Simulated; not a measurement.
# Na: response to strain

Aim: deform Na (zz strain of -2 %) and compute stress, forces and field gradients with LAPW, PAW and all-electron datasets made for the crystal.

Computed with an electronic-structure code (DFT PBEsol, scalar-relativistic, unless a step's input says otherwise).

### 1 The starting structure

The structure is cubic, space group Im-3m (No. 229). The conventional cell has a = 4.235 Å, b = 4.235 Å, c = 4.235 Å, α = 90.00°, β = 90.00°, γ = 90.00°. Na (site symmetry m-3m) has 8 Na at 3.67 Å as nearest neighbours.

As a file:

```xyz
1
Lattice="-2.1175 2.1175 2.1175 2.1175 -2.1175 2.1175 2.1175 2.1175 -2.1175" Properties=species:S:1:pos:R:3 pbc="T T T"
Na    0.0000    0.0000    0.0000
```

### 2 After the deformation

Space group Im-3m before, I4/mmm after.

### 3 All-electron LAPW

File input.yaml:

```yaml
crystal:
  lattice:
    - [-2.1175, 2.1175, 2.07515]
    - [2.1175, -2.1175, 2.07515]
    - [2.1175, 2.1175, -2.07515]
  atoms:
    - { symbol: Na, position: [0.0, 0.0, 0.0] }
kpoints:
  mp_grid: { grid: [11, 11, 11] }
  band_path:
    path:
      - [0.0, 0.0, 0.0]
      - [0.0, 0.0, 0.5]
      - [-0.5, 0.5, 0.5]
      - [0.0, 0.0, 0.0]
      - [0.4901, 0.4901, -0.4901]
      - [-0.4901, 0.5099, 0.4901]
      - [-0.5, 0.5, 0.5]
      - [0.0, 0.0, 0.5]
      - [0.25, 0.25, 0.25]
    npoints: 5
scf:
  occupations: { method: fermi_dirac, width: 0.03 }
hamiltonian:
  xc: pbesol
  pseudopotentials: { kind: all_electron, lapw: { basis_error: 0.0005 } }
output:
  forces: true
  stress: true
  eigenvalues: true
```

Started as:

```console
$ dft run input.yaml --threads 1 --pin off --max-ram 3072MiB --backend cpu --events-out ev --progress --plain --runs-dir out
```

Log, cut to the lines that bear on the results:

```text
LAPW: plane waves up to 4.814 Å⁻¹, error target 5.0e-4 eV per atom; small_component_spin mean_spin; Na in spheres of 1.822 Å, 9 of its electrons in bands, Dirac shells []
[...]
Pseudopotentials: kind: all_electron
Pseudopotential: Na, LAPW, valence charge 9, Koelling and Harmon's equation, gaussian nucleus
Functional definition: PBEsol
[...]
Crystal: 1 atoms, lattice volume = 37.218 Å³
Basis set: ecut = 88.28549274370967 eV, 79 PW (Γ), exchange–correlation at level 2
Bands: 9, of which v1, the nominal top of the filled ones, is band 5 counted from 1 (4 counted from 0)
Symmetry: 16 space group operations
Space group: I4/mmm (ITA 139), of the structure as read, at distance tolerance 3.3e-5 Å
k-points: 126 of 1331
[...]
SCF iter   1: F=—  HF=-4409.538539 eV  |F-HF|=—  |Δ(HF+E_count)|=         —  Δρ=1.92e-3  dr2=1.73e-3  ethr=1.93e-5  ⟨swp⟩=4.0  Hψ=9320  notcnv=0
[...]
SCF iter   6: F=-4409.536870 eV  HF=-4409.536870 eV  |F-HF|=6.73e-9  |Δ(HF+E_count)|=   3.32e-9  Δρ=9.54e-6  dr2=3.34e-8  ethr=8.56e-9  ⟨swp⟩=2.0  Hψ=3240  notcnv=0
[...]
NSCF: frozen V_eff on 41 k-points
SCF converged after 6 iterations
Free energy (F): -4409.536870 eV
[...]
E sigma→0 (E₀):  -4409.536382 eV
Entropy (-TS):   -0.000976 eV (-0.976 meV/atom)
Fermi energy:    1.576808 eV
[...]
--- Forces (eV/Å), atoms counted from 1 ---
  atom   1  Na    -0.00000000     0.00000000    -0.00000000
[...]
--- Stress (GPa, compression-positive) ---
       -0.214633       0.000000       0.000000
        0.000000      -0.214633       0.000000
        0.000000       0.000000      -0.167458
  P = ⅓ Tr σ = -0.1989 GPa (-1.989 kbar)
--- Band table (eV; the first three rows and the last of 126) ---
  k-point 0: bands = ["-51.2008", "-23.2704", "-23.2703", "-23.2703", "-1.7113", "13.0390", "13.3472", "13.3472", "14.0989"]
[...]
```

Wall time 3.3 s (1 thread of Intel Xeon Platinum 8375C at 2.90GHz (Ice Lake), shared host); peak memory 0.25 GiB.

Result: pressure -0.20 GPa; no gap.

### 4 PAW on the default files

File input.yaml:

```yaml
crystal:
  lattice:
    - [-2.1175, 2.1175, 2.07515]
    - [2.1175, -2.1175, 2.07515]
    - [2.1175, 2.1175, -2.07515]
  atoms:
    - { symbol: Na, position: [0.0, 0.0, 0.0] }
kpoints:
  mp_grid: { grid: [11, 11, 11] }
scf:
  occupations: { method: fermi_dirac, width: 0.03 }
hamiltonian:
  xc: pbesol
  pseudopotentials: { kind: paw }
output:
  forces: true
  stress: true
  eigenvalues: true
  efg: { contact_densities: true }
```

Started as:

```console
$ dft run input.yaml --threads 1 --pin off --max-ram 3072MiB --backend cpu --events-out ev --progress --plain --runs-dir out
```

Log, cut to the lines that bear on the results:

```text
[...]
Pseudopotentials: kind: paw
Pseudopotential: Na, paw, valence charge 9, recommended cutoff 420 eV (normal)
Functional definition: PBEsol
[...]
Crystal: 1 atoms, lattice volume = 37.218 Å³
Basis set: ecut = 420 eV, 703 PW (Γ), exchange–correlation on 50×50×50 points (8 copies of the dense FFT grid, shifted against one another)
Bands: 9, of which v1, the nominal top of the filled ones, is band 5 counted from 1 (4 counted from 0)
Symmetry: 16 space group operations
Space group: I4/mmm (ITA 139), of the structure as read, at distance tolerance 3.3e-5 Å
k-points: 126 of 1331
[...]
SCF iter   1: F=—  HF=-1475.872480 eV  |F-HF|=—  |Δ(HF+E_count)|=         —  Δρ=1.64e-3  dr2=4.46e-4  ethr=1.77e-3  ⟨swp⟩=5.7  Hψ=7591  notcnv=0
[...]
SCF iter   6: F=-1475.871957 eV  HF=-1475.871957 eV  |F-HF|=1.29e-8  |Δ(HF+E_count)|=   3.67e-8  Δρ=9.17e-6  dr2=1.36e-8  ethr=1.10e-9  ⟨swp⟩=3.1  Hψ=4065  notcnv=0
[...]
SCF converged after 6 iterations
Free energy (F): -1475.871957 eV
[...]
E sigma→0 (E₀):  -1475.871469 eV
Entropy (-TS):   -0.000977 eV (-0.977 meV/atom)
Fermi energy:    1.723521 eV
[...]
--- Forces (eV/Å), atoms counted from 1 ---
  atom   1  Na     0.00000000     0.00000000     0.00000000
[...]
--- Stress (GPa, compression-positive) ---
       -0.217985       0.000000       0.000000
        0.000000      -0.217985      -0.000000
        0.000000       0.000000      -0.170725
  P = ⅓ Tr σ = -0.2022 GPa (-2.022 kbar)
--- PAW observables at the nuclei: V_zz in 10²¹ V/m², potentials from the cell's mean, atoms counted from 1 ---
  atom   1  Na V_zz =    +0.003749   η = 0.0000   by run symmetry: allowed
            electrostatic potential = -971.210030 V   contact ρ = 5878.377862 e/Å³
--- Band table (eV; the first three rows and the last of 126) ---
  k-point 0: bands = ["-51.0274", "-23.0944", "-23.0943", "-23.0943", "-1.5641", "13.1851", "13.4933", "13.4933", "14.2457"]
[...]
```

It took 2 s on 1 thread of Intel Xeon Platinum 8375C at 2.90GHz (Ice Lake), shared host; peak memory 0.36 GiB.

Result: pressure -0.20 GPa; no gap.

### 5 All-electron PAW on datasets made for the crystal

Edit input.yaml of step 4 so:

```diff
@@ -13,3 +13,3 @@
   xc: pbesol
-  pseudopotentials: { kind: paw }
+  pseudopotentials: { kind: all_electron, datasets: crystal }
 output:
```

Started as:

```console
$ dft run input.yaml --threads 1 --pin off --max-ram 3072MiB --backend cpu --events-out ev --progress --plain --runs-dir out
```

Log, cut to the lines that bear on the results:

```text
[...]
Pseudopotentials: kind: all_electron
Pseudopotential: Na, paw, valence charge 9, recommended cutoff 160 eV (normal), Koelling and Harmon's equation, gaussian nucleus
Functional definition: PBEsol
[...]
Crystal: 1 atoms, lattice volume = 37.218 Å³
Basis set: ecut = 160 eV, 177 PW (Γ), exchange–correlation on 32×32×32 points (8 copies of the dense FFT grid, shifted against one another)
Bands: 9, of which v1, the nominal top of the filled ones, is band 5 counted from 1 (4 counted from 0)
Symmetry: 16 space group operations
Space group: I4/mmm (ITA 139), of the structure as read, at distance tolerance 3.3e-5 Å
k-points: 126 of 1331
[...]
SCF iter   1: F=—  HF=-4409.539802 eV  |F-HF|=—  |Δ(HF+E_count)|=         —  Δρ=3.93e-3  dr2=1.15e-2  ethr=1.28e-4  ⟨swp⟩=3.7  Hψ=7561  notcnv=0
[...]
In the spheres:  the bands' charges fall short by 1.4e-6 e at most (sound up to 1e-3)
Fermi energy:    1.576857 eV
[...]
  The terms above E_closure are by the made datasets' own strengths, without shells solved beside the bands.
--- Forces (eV/Å), atoms counted from 1 ---
  atom   1  Na    -0.00000000    -0.00000000    -0.00000000
[...]
--- Stress (GPa, compression-positive) ---
       -0.215673       0.000000      -0.000000
        0.000000      -0.215673       0.000000
        0.000000      -0.000000      -0.168388
  P = ⅓ Tr σ = -0.1999 GPa (-1.999 kbar)
--- PAW observables at the nuclei: V_zz in 10²¹ V/m², potentials from the cell's mean, atoms counted from 1 ---
  atom   1  Na V_zz =    -0.002536   η = 0.0000   by run symmetry: allowed
            electrostatic potential = -970.212786 V   contact ρ = 5881.195386 e/Å³
--- Band table (eV; the first three rows and the last of 126) ---
  k-point 0: bands = ["-51.2010", "-23.2706", "-23.2705", "-23.2705", "-1.7113", "13.0390", "13.3471"]
[...]
```

Run time: 4.5 s. Hardware: 1 thread of Intel Xeon Platinum 8375C at 2.90GHz (Ice Lake), shared host; peak memory 0.32 GiB.

Result: pressure -0.20 GPa; no gap.

### 6 Stress and forces compared

Stress (GPa, compression positive):

```csv
method,xx,yy,zz,yz,xz,xy
LAPW,-0.21,-0.21,-0.17,0.00,0.00,0.00
PAW,-0.22,-0.22,-0.17,0.00,0.00,0.00
crystal datasets,-0.22,-0.22,-0.17,0.00,0.00,0.00
```

```
          method  pressure (GPa)  SCF cycles, all passes
            LAPW           -0.20                       6
             PAW           -0.20                       6
crystal datasets           -0.20                       9
```

### 7 Summary of results

| quantity | value |
| --- | --- |
| pressure | LAPW -0.20, PAW -0.20, crystal datasets -0.20 GPa |
| largest shear or deviatoric stress (LAPW) | 0.03 GPa |

What this shows: The largest part of the stress beyond the pressure is 0.03 GPa in size, in the zz component. No run of the undeformed cell stands beside it, so the pressure holds what the given cell had before the change. PAW: stress within 0.01 GPa of LAPW. Crystal datasets: stress within 0.01 GPa of LAPW.
